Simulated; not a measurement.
# CH3FMoO2: one molecule under many settings, part 2 of 2

Gaussian basis; the settings change from run to run.

### 7 B3LYP5/def2-mTZVPP

Set apart from the defaults: charge +1, multiplicity 2, restricted open-shell orbitals, atoms shaken by 0.03 Å, density fitting with def2-universal-jkfit, high accuracy.

in.yaml reads:

```yaml
crystal:
  periodic: [false, false, false]
  atoms:
    - {symbol: C, position_ang: [-1.042957, -0.072068, 0.367826]}
    - {symbol: Mo, position_ang: [0.862256, 0.016713, -0.341101]}
    - {symbol: O, position_ang: [1.762774, -1.156086, 0.462655]}
    - {symbol: O, position_ang: [0.831775, -0.472315, -1.923928]}
    - {symbol: F, position_ang: [1.674930, 1.691400, -0.105547]}
    - {symbol: H, position_ang: [-1.484532, -1.019382, 0.291164]}
    - {symbol: H, position_ang: [-0.968844, 0.173021, 1.456758]}
    - {symbol: H, position_ang: [-1.625772, 0.701809, -0.150184]}
basis:
  gaussian: {orbitals: def2-mTZVPP, fitting: {mean_field: def2-universal-jkfit}}
total_charge: 1
magnetization: {spin_polarized: false, initial_magnetization: 1}
hamiltonian: {xc: {name: B3LYP5}}
accuracy: high
output: {forces: true}
```

On the command line:

```console
$ dft run in.yaml --threads 4 --pin off --events-out ev --progress --plain --max-ram 10444MiB
```

The program printed, cut to the lines that bear on the results:

```text
Functional definition: B3LYP5
  name "B3LYP5"
  cite "Stephens, Devlin, Chabalowski & Frisch, J. Phys. Chem. 98, 11623 (1994) doi:10.1021/j100096a001"
  cite "Becke, Phys. Rev. A 38, 3098 (1988) doi:10.1103/PhysRevA.38.3098"
  cite "Lee, Yang & Parr, Phys. Rev. B 37, 785 (1988) doi:10.1103/PhysRevB.37.785"
  cite "Vosko, Wilk & Nusair, Can. J. Phys. 58, 1200 (1980) doi:10.1139/p80-159"
[...]
615 factors; integrals over basis functions are off by at most 1.6e0 eV
[...]
mean field -9743.56593348 eV, -358.0694436290 hartree, gradient 2.6e-8 eV, S^2 0.750000; 9 other end points of the search recorded, 0 dependent functions left out
[...]
reference -9743.56598176 eV, -358.0694454033 hartree; 24, 23 occupied and 115, 116 virtual orbitals, 615 factors
Total energy: -9743.56598176 eV, -358.0694454033 hartree
Atom 0 at    -1.042957    -0.072068     0.367826 Å, force    -0.409246     1.740673     1.168657 eV/Å
Atom 1 at     0.862256     0.016713    -0.341101 Å, force     0.016776     4.591901     1.332866 eV/Å
Atom 2 at     1.762774    -1.156086     0.462655 Å, force     1.761450    -2.553609     1.465795 eV/Å
Atom 3 at     0.831775    -0.472315    -1.923928 Å, force    -0.093623    -1.013160    -2.797908 eV/Å
Atom 4 at     1.674930     1.691400    -0.105547 Å, force    -0.755890    -1.100271    -0.203360 eV/Å
Atom 5 at    -1.484532    -1.019382     0.291164 Å, force    -0.698556    -1.660545    -0.468678 eV/Å
Atom 6 at    -0.968844     0.173021     1.456758 Å, force     0.231020     0.067831    -0.443387 eV/Å
Atom 7 at    -1.625772     0.701809    -0.150184 Å, force    -0.051931    -0.072820    -0.053985 eV/Å
Dipole moment:    -0.696981    -0.170039     0.272957 e Å
```

It took 30 s on 4 threads of Arm Neoverse V1, shared host; peak memory 0.47 GiB.

Largest force 4.781 eV/Å.

### 8 HSE06/def2-SVPD

Options: atoms shaken by 0.15 Å, D4 dispersion, relativity set to scalar, high accuracy.

in.yaml reads:

```yaml
crystal:
  periodic: [false, false, false]
  atoms:
    - {symbol: C, position_ang: [-1.138058, 0.076615, 0.336268]}
    - {symbol: Mo, position_ang: [0.830034, -0.044676, -0.471152]}
    - {symbol: O, position_ang: [1.747723, -1.159949, 0.658323]}
    - {symbol: O, position_ang: [1.081872, -0.376515, -1.730709]}
    - {symbol: F, position_ang: [1.220796, 1.522416, -0.112940]}
    - {symbol: H, position_ang: [-1.726414, -1.279125, 0.395842]}
    - {symbol: H, position_ang: [-1.058789, 0.252694, 1.503237]}
    - {symbol: H, position_ang: [-1.596557, 0.680385, -0.030050]}
basis:
  gaussian: {orbitals: def2-SVPD}
hamiltonian: {xc: {name: HSE06}, dispersion: d4, pseudopotentials: {relativity: scalar}}
accuracy: high
output: {forces: true}
```

The command is unchanged.

The program printed, cut to the lines that bear on the results:

```text
Functional definition: HSE06
  name "HSE06"
  cite "Heyd, Scuseria & Ernzerhof, J. Chem. Phys. 118, 8207 (2003) doi:10.1063/1.1564060"
  cite "Krukau, Vydrov, Izmaylov & Scuseria, J. Chem. Phys. 125, 224106 (2006) doi:10.1063/1.2404663"
  cite "Heyd & Scuseria, J. Chem. Phys. 120, 7274 (2004) doi:10.1063/1.1668634"
  cite "Ernzerhof & Perdew, J. Chem. Phys. 109, 3313 (1998) doi:10.1063/1.476928"
  cite "Perdew, Burke & Ernzerhof, Phys. Rev. Lett. 77, 3865 (1996) doi:10.1103/PhysRevLett.77.3865"
  parent pbe
[...]
  # The whole range is PBE's own exchange, as in plane waves. The composition of these papers is wPBEh.
[...]
2988 factors; integrals over basis functions are off by at most 3.3e-9 eV
147 factors; integrals over basis functions are off by at most 1.3e-9 eV
[...]
reference -9735.64344502 eV, -357.7782975483 hartree; 24, 24 occupied and 123, 123 virtual orbitals, 2988 factors
Total energy: -9735.80014120 eV, -357.7840560269 hartree
Relativity: scalar
Atom 0 at    -1.138058     0.076615     0.336268 Å, force     8.899231   -17.721557    10.407081 eV/Å
Atom 1 at     0.830034    -0.044676    -0.471152 Å, force    -8.648015     0.286752    48.323074 eV/Å
Atom 2 at     1.747723    -1.159949     0.658323 Å, force    -2.049243     2.230844    -3.175095 eV/Å
Atom 3 at     1.081872    -0.376515    -1.730709 Å, force     8.531795   -12.143340   -45.772480 eV/Å
Atom 4 at     1.220796     1.522416    -0.112940 Å, force     2.768263     9.958808     1.526747 eV/Å
Atom 5 at    -1.726414    -1.279125     0.395842 Å, force     1.523931     4.382991    -0.583344 eV/Å
Atom 6 at    -1.058789     0.252694     1.503237 Å, force     0.253125    -0.198024    -2.287965 eV/Å
Atom 7 at    -1.596557     0.680385    -0.030050 Å, force   -11.279087    13.203525    -8.438017 eV/Å
Dipole moment:    -0.415768     0.364555    -0.556881 e Å
```

Wall time 9 s (4 threads of Arm Neoverse V1, shared host); peak memory 0.75 GiB.

Largest force 49.092 eV/Å, dipole 3.77 D.

### 9 MP2/cc-pVTZ-DK

This run has multiplicity 3, atoms shaken by 0.08 Å.

in.yaml reads:

```yaml
crystal:
  periodic: [false, false, false]
  atoms:
    - {symbol: C, position_ang: [-1.124230, -0.008564, 0.589982]}
    - {symbol: Mo, position_ang: [0.972496, -0.024172, -0.276155]}
    - {symbol: O, position_ang: [1.835762, -1.249300, 0.447591]}
    - {symbol: O, position_ang: [0.757921, -0.322343, -2.001485]}
    - {symbol: F, position_ang: [1.651072, 1.650147, -0.141411]}
    - {symbol: H, position_ang: [-1.600426, -0.827521, 0.232834]}
    - {symbol: H, position_ang: [-1.121551, 0.294532, 1.466587]}
    - {symbol: H, position_ang: [-1.574489, 0.821624, -0.171484]}
basis:
  gaussian: {orbitals: cc-pVTZ-DK}
magnetization: {spin_polarized: true, initial_magnetization: 2}
hamiltonian: {xc: {name: HF}}
correlation: {method: mp2}
output: {forces: true}
```

Same command.

The program printed, cut to the lines that bear on the results:

```text
Functional definition: HF
  name "HF"
  cite "Fock, Z. Phys. 61, 126 (1930) doi:10.1007/BF01340294"
  parent pbe
[...]
1520 factors; integrals over basis functions are off by at most 1.0e-3 eV
[...]
mean field -117965.91216470 eV, -4335.1673118856 hartree, gradient 2.0e-6 eV, S^2 2.033157; 15 other end points of the search recorded, 0 dependent functions left out
18 core orbitals not correlated: weight in the atoms' cores, before any rotation towards them, 1.000 or more for the frozen orbitals, at most 0.000 for the correlated occupied ones
reference -117965.91216470 eV, -4335.1673118856 hartree; 21, 19 occupied and 200, 202 virtual orbitals, 1520 factors
second order -38.17169915 eV of doubles, -0.00000000 eV of singles
[...]
Total energy: -118004.08386385 eV, -4336.5700959555 hartree
Relativity: scalar
Atom 0 at    -1.124230    -0.008564     0.589982 Å, force     2.384501     1.751141   -10.692070 eV/Å
Atom 1 at     0.972496    -0.024172    -0.276155 Å, force    -1.734913     0.554087     4.055684 eV/Å
Atom 2 at     1.835762    -1.249300     0.447591 Å, force     0.485250    -1.497911     0.970260 eV/Å
Atom 3 at     0.757921    -0.322343    -2.001485 Å, force    -0.821498    -0.919795    -4.744957 eV/Å
Atom 4 at     1.651072     1.650147    -0.141411 Å, force     0.514433     2.016698     0.275459 eV/Å
Atom 5 at    -1.600426    -0.827521     0.232834 Å, force    -1.518803    -2.880461    -0.077832 eV/Å
Atom 6 at    -1.121551     0.294532     1.466587 Å, force    -0.487599     2.395003     8.292504 eV/Å
Atom 7 at    -1.574489     0.821624    -0.171484 Å, force     1.178629    -1.418761     1.920951 eV/Å
Dipole moment:    -0.131725    -0.088677     0.006504 e Å
```

It took 2.2 min on 4 threads of Arm Neoverse V1, shared host; peak memory 1.1 GiB.

Largest force 11.094 eV/Å, dipole 0.76 D, ⟨S²⟩ 2.033.

### 10 wB97X-V/def2-TZVP

Set apart from the defaults: coordinates scaled by 1.05, a grid of angular degree 47.

in.yaml reads:

```yaml
crystal:
  periodic: [false, false, false]
  atoms:
    - {symbol: C, position_ang: [-1.062739, -0.028058, 0.414581]}
    - {symbol: Mo, position_ang: [0.981082, 0.008338, -0.388350]}
    - {symbol: O, position_ang: [1.842506, -1.255837, 0.467906]}
    - {symbol: O, position_ang: [0.832467, -0.467863, -2.068968]}
    - {symbol: F, position_ang: [1.752274, 1.769767, -0.148470]}
    - {symbol: H, position_ang: [-1.534477, -1.063391, 0.276458]}
    - {symbol: H, position_ang: [-1.022892, 0.224243, 1.534241]}
    - {symbol: H, position_ang: [-1.691308, 0.752742, -0.145988]}
basis:
  gaussian: {orbitals: def2-TZVP, final_grid: {core_spheres: 20, valence_spheres: 16, degree: 47}}
hamiltonian: {xc: {name: wB97X-V}}
output: {forces: true}
```

The command is unchanged.

The program printed, cut to the lines that bear on the results:

```text
Functional definition: wB97X-V
  name "wB97X-V"
  cite "Mardirossian & Head-Gordon, Phys. Chem. Chem. Phys. 16, 9904 (2014) doi:10.1039/C3CP54374A"
  cite "Becke, J. Chem. Phys. 107, 8554 (1997) doi:10.1063/1.475007"
  cite "Vydrov & Van Voorhis, J. Chem. Phys. 133, 244103 (2010) doi:10.1063/1.3521275"
[...]
      + integral(e_c_pw_opposite_spin*poly(b97_u_opposite, cos0, cos1)) + vv10(b, c)
1110 factors; their error is unknown
266 factors; integrals over basis functions are off by at most 1.1e-5 eV
[...]
mean field -9755.29569293 eV, -358.5005043384 hartree, gradient 7.0e-5 eV, S^2 0.000000; 0 other end points of the search recorded, 0 dependent functions left out
[...]
reference -9755.29569016 eV, -358.5005042363 hartree; 24, 24 occupied and 158, 158 virtual orbitals, 1110 factors
Total energy: -9755.29569016 eV, -358.5005042363 hartree
Atom 0 at    -1.062739    -0.028058     0.414581 Å, force    -0.117066    -0.023511     0.036757 eV/Å
Atom 1 at     0.981082     0.008338    -0.388350 Å, force     1.656053    -2.619727    -1.471133 eV/Å
Atom 2 at     1.842506    -1.255837     0.467906 Å, force    -2.432081     3.478858    -2.292826 eV/Å
Atom 3 at     0.832467    -0.467863    -2.068968 Å, force     0.321527     1.329503     4.625945 eV/Å
Atom 4 at     1.752274     1.769767    -0.148470 Å, force    -1.020445    -2.204453    -0.277927 eV/Å
Atom 5 at    -1.534477    -1.063391     0.276458 Å, force     0.703546     1.435767     0.172144 eV/Å
Atom 6 at    -1.022892     0.224243     1.534241 Å, force    -0.015014    -0.334610    -1.552660 eV/Å
Atom 7 at    -1.691308     0.752742    -0.145988 Å, force     0.903480    -1.061827     0.759699 eV/Å
Dipole moment:    -0.521616     0.165555     0.259100 e Å
```

Wall time 6.5 s (4 threads of Arm Neoverse V1, shared host); peak memory 0.51 GiB.

Largest force 4.824 eV/Å, dipole 2.91 D.

### 11 The runs in one table

```tsv
level	charge	multiplicity	geometry	functions	energy (eV)	time
wB97M-V/def2-SVPD	1	2	shaken	147	-9729.977	14 s
BLYP/def2-mTZVP	0	1	relaxed	128	-9758.851	1.4 s
LC-wPBE/ANO-RCC-VTZP	0	3	shaken, point charge	230	-118053.232	6.2 min
wB97X/def2-TZVP	0	1	shaken	182	-9756.448	4.8 s
B3LYP5/STO-3G	0	1	relaxed	50	-114938.191	0.75 s
B3LYP5/def2-mTZVPP	1	2	shaken	139	-9743.566	30 s
HSE06/def2-SVPD	0	1	shaken	147	-9735.800	9 s
MP2/cc-pVTZ-DK	0	3	shaken	239	-118004.084	2.2 min
wB97X-V/def2-TZVP	0	1	scaled	182	-9755.296	6.5 s
```

### 12 Summary of results

This closing draws on all 2 parts.

```
                                         quantity                          value
                                             runs                              9
                                         quickest          B3LYP5/STO-3G, 0.75 s
                                          slowest  LC-wPBE/ANO-RCC-VTZP, 6.2 min
spread of total energies, same state and geometry                    105179.3 eV
```

**Reading.** LC-wPBE/ANO-RCC-VTZP took 495 times as long as B3LYP5/STO-3G. The jobs differ in tasks and options as well as level. The totals spread over 105179 eV; they can't be compared across methods or bases. At the PBE0-D4/def2-TZVP geometry and in the same state, runs without warnings or point charges leave forces up to 2.84 eV/Å (BLYP/def2-mTZVP), against 49.1 eV/Å where the atoms were moved.
